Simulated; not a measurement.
# CuO (C2/c): orbital character of the bands in Python

A script is to give the orbital character of the bands; the system is CuO (C2/c).

Computed with the Python package of the program. Level of theory: DFT r2SCAN, plane waves, PAW.

## (1) The system

It takes space group C2/c (No. 15, monoclinic). The conventional cell has a = 4.684 Å, b = 3.423 Å, c = 5.129 Å, α = 90.00°, β = 99.54°, γ = 90.00°. Cu (site symmetry -1) has 4 O at 1.95 to 1.96 Å as nearest neighbours. O (site symmetry 2) is surrounded by 4 Cu at 1.95 to 1.96 Å.

The script holds or builds the structure itself.

## (2) Script

cuo_fatbands.py

```python
"""Orbital character of the bands of CuO."""

from dataclasses import dataclass
from pathlib import Path

import dft as az
import pandas as pd


@dataclass
class Settings:
    kspacing: float = 0.26
    filling: str = "Gaussian"
    smearing_width: float = 0.1


opts = Settings()

crystal = (
    az.Lattice.of((2.34185, -1.7113, 0.0), (2.34185, 1.7113, 0.0), (-0.85002743, 0.0, 5.05786939))
    .atom("Cu", (0.0, 0.5, 0.0))
    .atom("Cu", (0.5, 0.0, 0.5))
    .atom("O", (0.5816, 0.4184, 0.25))
    .atom("O", (0.4184, 0.5816, 0.75))
)

points = {"C_2": (-0.61273, -0.38727, 0.0), "Y_2": (-0.5, -0.5, 0.0), "G": (0.0, 0.0, 0.0), "M_2": (-0.5, -0.5, 0.5), "D": (-0.63351, -0.36649, 0.5)}
setup = crystal.calculation()
setup = setup.kpoints(spacing=opts.kspacing)
setup = setup.occupations(opts.filling, width=opts.smearing_width)
setup = setup.basis(24 * az.Ha)
setup = setup.functional(az.Functional.R2SCAN)
setup = setup.band_structure(list(points.values()), intervals=1).fat_bands()
history = []
res = setup.session().plan().execute(on_event=lambda event: history.append(event["data"]["dr2_ev"]) if event["event"] == "scf_iter" else None)
summary = res.report
print("density residual by iteration (eV):", " ".join(f"{value:.1e}" for value in history[:40]))
file = Path(res.write_results("results")) / "fatbands.tsv"
names = file.read_text().splitlines()[0].lstrip("# ").split("\t")
table = pd.read_csv(file, sep="\t", comment="#", names=names)
near = table[table.e_minus_ef.abs() < 2]
for ik, label in enumerate(points):
    print(label)
    for _, row in near[near.ik == ik].iterrows():
        main = row[names[4:]].astype(float).nlargest(2)
        print(f"   band {int(row.band):3d} {row.e_minus_ef:7.3f} eV  " + ", ".join(f"{k} {v:.2f}" for k, v in main.items()))
```

## (3) The input behind the calls

The engine receives this input:

```yaml
crystal:
  lattice:
    - [2.34185, -1.7113, 0.0]
    - [2.34185, 1.7113, 0.0]
    - [-0.85002743, 0.0, 5.05786939]
  atoms:
    - { symbol: Cu, position: [0.0, 0.5, 0.0] }
    - { symbol: Cu, position: [0.5, 0.0, 0.5] }
    - { symbol: O, position: [0.5816, 0.4184, 0.25] }
    - { symbol: O, position: [0.4184, 0.5816, 0.75] }
basis:
  ecutwfc: 653.073269903712
kpoints:
  mp_grid:
    kspacing: 0.26
  band_path:
    path:
      - [-0.61273, -0.38727, 0.0]
      - [-0.5, -0.5, 0.0]
      - [0.0, 0.0, 0.0]
      - [-0.5, -0.5, 0.5]
      - [-0.63351, -0.36649, 0.5]
    npoints: 1
hamiltonian:
  xc: r2scan
scf:
  occupations:
    method: gaussian
    width: 0.1
output:
  fatbands: true
```

## (4) The run

On the command line:

```bash
> python cuo_fatbands.py
```

The program printed:

```text
density residual by iteration (eV): 1.3e-01 2.8e-02 1.6e-02 3.7e-03 3.1e-04 3.0e-05 3.2e-06 2.8e-07 1.3e-08
C_2
   band  22  -1.556 eV  cu0_l2_3D 0.33, cu1_l2_3D 0.33
   band  23  -1.478 eV  cu0_l2_3D 0.40, cu1_l2_3D 0.40
   band  24  -1.327 eV  cu0_l2_3D 0.39, cu1_l2_3D 0.39
   band  25   0.921 eV  o2_l1_2P 0.26, o3_l1_2P 0.26
Y_2
   band  22  -1.682 eV  cu0_l2_3D 0.43, cu1_l2_3D 0.43
   band  23  -1.396 eV  cu0_l2_3D 0.40, cu1_l2_3D 0.40
   band  24  -0.773 eV  cu0_l2_3D 0.31, cu1_l2_3D 0.31
   band  25   1.097 eV  o2_l1_2P 0.27, o3_l1_2P 0.27
G
   band  23  -1.888 eV  cu0_l2_3D 0.40, cu1_l2_3D 0.40
   band  24   0.181 eV  o2_l1_2P 0.25, o3_l1_2P 0.25
   band  25   0.964 eV  o2_l1_2P 0.26, o3_l1_2P 0.26
M_2
   band  20  -1.848 eV  cu0_l2_3D 0.58, cu1_l2_3D 0.18
   band  21  -1.848 eV  cu1_l2_3D 0.58, cu0_l2_3D 0.18
   band  22  -1.481 eV  cu0_l2_3D 0.39, cu1_l2_3D 0.36
   band  23  -1.481 eV  cu1_l2_3D 0.39, cu0_l2_3D 0.36
   band  24  -0.388 eV  cu0_l2_3D 0.63, o2_l1_2P 0.15
   band  25  -0.388 eV  cu1_l2_3D 0.63, o2_l1_2P 0.15
D
   band  22  -1.667 eV  cu1_l2_3D 0.53, cu0_l2_3D 0.26
   band  23  -1.667 eV  cu0_l2_3D 0.53, cu1_l2_3D 0.26
   band  24  -0.283 eV  cu1_l2_3D 0.35, cu0_l2_3D 0.26
   band  25  -0.283 eV  cu0_l2_3D 0.35, cu1_l2_3D 0.26
```

Run time: 25 s. Hardware: 1 thread of Arm Neoverse V2, shared host; peak memory 0.63 GiB.

Lines on the test bed's own set-up are left out of the output.

## (5) The run's own record

From the engine's report, whether the script printed it or not:

| item | value |
| --- | --- |
| SCF cycles in all | 9 |
| k-points solved | 115 |
| plane waves | 1507 |
| bands | 30 |
| valence electrons | 50 |
| free energy (eV) | -14397.18761 |
| Fermi level (eV) | 12.060 |
| lowest empty less highest filled level on the mesh, by band count (eV) | -0.545 |

## (6) Summary of results

| quantity | value |
| --- | --- |
| free energy | -14397.1876 eV (-3599.2969 eV/atom) |

What this shows: The run converged in 9 cycles. Notes:
- No spin polarisation was allowed.
- Without a Hubbard U or exact exchange, semilocal functionals often make such 3d compounds metallic or too weakly gapped.
- Energies are less the Fermi level and bands count from 0. Only the largest channels are printed, equivalent atoms hold more, and in degenerate sets the split between sites is arbitrary; shells that the potentials lack have no channel.
